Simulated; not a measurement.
# CH6O2Si: one molecule under many settings, part 2 of 2

Gaussian basis; the settings change from run to run. Earlier steps stand in the parts before.

## Step 9: r2SCAN0/x2c-TZVPPall

Set apart from the defaults: atoms shaken by 0.03 Å, D4 dispersion.

in.yaml

```yaml
crystal:
  periodic: [false, false, false]
  atoms:
    - {symbol: O, position_ang: [-1.499721, 1.137437, 0.219173]}
    - {symbol: C, position_ang: [-0.234563, 0.605018, 0.780540]}
    - {symbol: Si, position_ang: [0.383598, -0.866070, 0.019768]}
    - {symbol: O, position_ang: [0.334691, -0.643873, -1.614027]}
    - {symbol: H, position_ang: [-1.322248, 1.100635, -0.725449]}
    - {symbol: H, position_ang: [-0.450002, 0.605335, 1.866119]}
    - {symbol: H, position_ang: [0.502809, 1.521014, 0.823226]}
    - {symbol: H, position_ang: [1.779231, -1.223729, 0.480714]}
    - {symbol: H, position_ang: [-0.572827, -2.058405, 0.310847]}
    - {symbol: H, position_ang: [1.119758, -0.331019, -2.053329]}
basis:
  gaussian: {orbitals: x2c-TZVPPall}
hamiltonian: {xc: {name: r2SCAN0}, dispersion: d4}
output: {forces: true}
```

Command:

```sh
dft run in.yaml --threads 2 --pin off --events-out ev --progress --plain --max-ram 4352MiB
```

The log of the run, cut to the lines that bear on the results:

```text
Functional definition: r2SCAN0
  name "r2SCAN0"
  cite "Bursch, Neugebauer, Ehlert & Grimme, J. Chem. Phys. 156, 134105 (2022) doi:10.1063/5.0086040"
  cite "Furness, Kaplan, Ning, Perdew & Sun, J. Phys. Chem. Lett. 11, 8208 (2020) doi:10.1021/acs.jpclett.0c02405"
  cite "Furness, Kaplan, Ning, Perdew & Sun, J. Phys. Chem. Lett. 11, 9248 (2020) doi:10.1021/acs.jpclett.0c03077"
  parent r2scan
[...]
1138 factors; their error is unknown
[...]
mean field -13124.93288645 eV, -482.3323871779 hartree, gradient 1.5e-5 eV, S^2 0.000000; 0 other end points of the search recorded, 0 dependent functions left out
[...]
reference -13124.93289556 eV, -482.3323875129 hartree; 21, 21 occupied and 198, 198 virtual orbitals, 1138 factors
Total energy: -13124.98008276 eV, -482.3341216104 hartree
Relativity: scalar
Atom 0 at    -1.499721     1.137437     0.219173 Å, force     1.704545    -1.103456    -0.348184 eV/Å
Atom 1 at    -0.234563     0.605018     0.780540 Å, force    -1.021352     5.283566     2.302984 eV/Å
Atom 2 at     0.383598    -0.866070     0.019768 Å, force     0.132291    -2.978290    -0.752726 eV/Å
Atom 3 at     0.334691    -0.643873    -1.614027 Å, force     0.138892     0.046325     0.089152 eV/Å
Atom 4 at    -1.322248     1.100635    -0.725449 Å, force    -0.491623     0.179664     0.138282 eV/Å
Atom 5 at    -0.450002     0.605335     1.866119 Å, force     0.121404    -0.830041    -0.490754 eV/Å
Atom 6 at     0.502809     1.521014     0.823226 Å, force    -0.813686    -1.769820    -0.628502 eV/Å
Atom 7 at     1.779231    -1.223729     0.480714 Å, force    -0.489450     0.253860    -0.105959 eV/Å
Atom 8 at    -0.572827    -2.058405     0.310847 Å, force     0.792169     0.951371    -0.237297 eV/Å
Atom 9 at     1.119758    -0.331019    -2.053329 Å, force    -0.073190    -0.033180     0.033005 eV/Å
Dipole moment:     0.540559     0.098327    -0.111886 e Å
```

Wall time 9 s (2 threads of Arm Neoverse V1, shared host); peak memory 0.53 GiB.

Largest force 5.853 eV/Å, dipole 2.69 D.

## Step 10: BHLYP/aug-cc-pVTZ

Options: multiplicity 3, restricted open-shell orbitals, D3(BJ) with three-body dispersion.

in.yaml

```yaml
crystal:
  periodic: [false, false, false]
  atoms:
    - {symbol: O, position_ang: [-1.443887, 1.148124, 0.182561]}
    - {symbol: C, position_ang: [-0.242975, 0.717202, 0.811168]}
    - {symbol: Si, position_ang: [0.375364, -0.872979, 0.019459]}
    - {symbol: O, position_ang: [0.330473, -0.654715, -1.623279]}
    - {symbol: H, position_ang: [-1.326022, 1.070196, -0.769250]}
    - {symbol: H, position_ang: [-0.473717, 0.557312, 1.868885]}
    - {symbol: H, position_ang: [0.529092, 1.501538, 0.777983]}
    - {symbol: H, position_ang: [1.758485, -1.195102, 0.475526]}
    - {symbol: H, position_ang: [-0.545487, -1.997227, 0.309958]}
    - {symbol: H, position_ang: [1.121772, -0.325550, -2.050113]}
basis:
  gaussian: {orbitals: aug-cc-pVTZ}
magnetization: {spin_polarized: false, initial_magnetization: 2}
hamiltonian: {xc: {name: BHLYP}, dispersion: d3bjatm}
```

Same command.

The log of the run:

```text
Functional definition: BHLYP
  name "BHLYP"
  cite "Becke, J. Chem. Phys. 98, 1372 (1993) doi:10.1063/1.464304"
  cite "Becke, Phys. Rev. A 38, 3098 (1988) doi:10.1103/PhysRevA.38.3098"
  cite "Lee, Yang & Parr, Phys. Rev. B 37, 785 (1988) doi:10.1103/PhysRevB.37.785"
  parameter a = 0.5
  exchange = (1 - a)*b88_x + a*exact_x
  correlation = lyp_c
1457 factors; their error is unknown
mean field evaluation 1: about -13094.4936 eV, gradient 5.7e1 eV
mean field evaluation 2: about -13088.1444 eV, gradient 8.0e1 eV
mean field evaluation 4: about -13100.6184 eV, gradient 5.1e0 eV
mean field evaluation 8: about -13100.7316 eV, gradient 1.2e0 eV
mean field evaluation 16: about -13100.8525 eV, gradient 7.4e-2 eV
mean field evaluation 32: about -13100.8526 eV, gradient 6.4e-5 eV
mean field -13100.85255500 eV, -481.4474513193 hartree, gradient 2.2e-5 eV, S^2 2.000000; 4 other end points of the search recorded, 0 dependent functions left out
reference -13100.85275283 eV, -481.4474585897 hartree; 22, 20 occupied and 304, 306 virtual orbitals, 1457 factors
Total energy: -13101.09534393 eV, -481.4563736480 hartree
```

Run time: 54 s. Hardware: 2 threads of Arm Neoverse V1, shared host; peak memory 1.7 GiB.

## Step 11: All runs side by side

| level | charge | multiplicity | geometry | functions | energy (eV) | time |
| --- | --- | --- | --- | --- | --- | --- |
| LC-wPBE/def2-TZVP | 0 | 1 | shaken | 166 | -13104.157 | 3.1 s |
| HSE06/cc-pVTZ | 0 | 1 | relaxed | 208 | -13100.246 | 5.5 s |
| PBE0-DH/x2c-TZVPPall | 0 | 1 | shaken | 219 | -13117.798 | 5.5 s |
| B97M-V/aug-cc-pVDZ | 0 | 1 | scaled | 150 | -13096.497 | 79 s |
| r2SCAN50/aug-cc-pVDZ | 0 | 1 | relaxed | 150 | -13120.718 | 8.5 s |
| LC-wPBE/x2c-TZVPPall | 0 | 1 | relaxed | 219 | -13124.443 | 3.6 s |
| SVWN5/def2-TZVPD | -1 | 2 | shaken | 214 | -13034.105 | 10 s |
| r2SCAN0/x2c-TZVPPall | 0 | 1 | shaken | 219 | -13124.980 | 9 s |
| BHLYP/aug-cc-pVTZ | 0 | 3 | relaxed | 326 | -13101.095 | 54 s |

## Step 12: Summary of results

What follows sums up all 2 parts.

| quantity | value |
| --- | --- |
| runs | 9 |
| quickest | LC-wPBE/def2-TZVP, 3.1 s |
| slowest | B97M-V/aug-cc-pVDZ, 79 s |
| spread of total energies, same state and geometry | 24.2 eV |
| dipole, same state and geometry | 2.37 to 2.52 D |

In words: Run time spans a factor of 25, from LC-wPBE/def2-TZVP to B97M-V/aug-cc-pVDZ. The jobs differ in tasks and options as well as level. Total energies at one charge and spin differ by 24 eV between levels, so only differences within one level mean anything. Some of these runs are scalar-relativistic and others not, which shifts the totals of all-electron atoms past neon by eV; core potentials, where a basis has them, take the core out of the total altogether. At the PBE0-D4/def2-TZVP geometry and in the same state, runs without warnings or point charges leave forces up to 1.03 eV/Å (r2SCAN50/aug-cc-pVDZ), against 12.9 eV/Å where the atoms were moved.
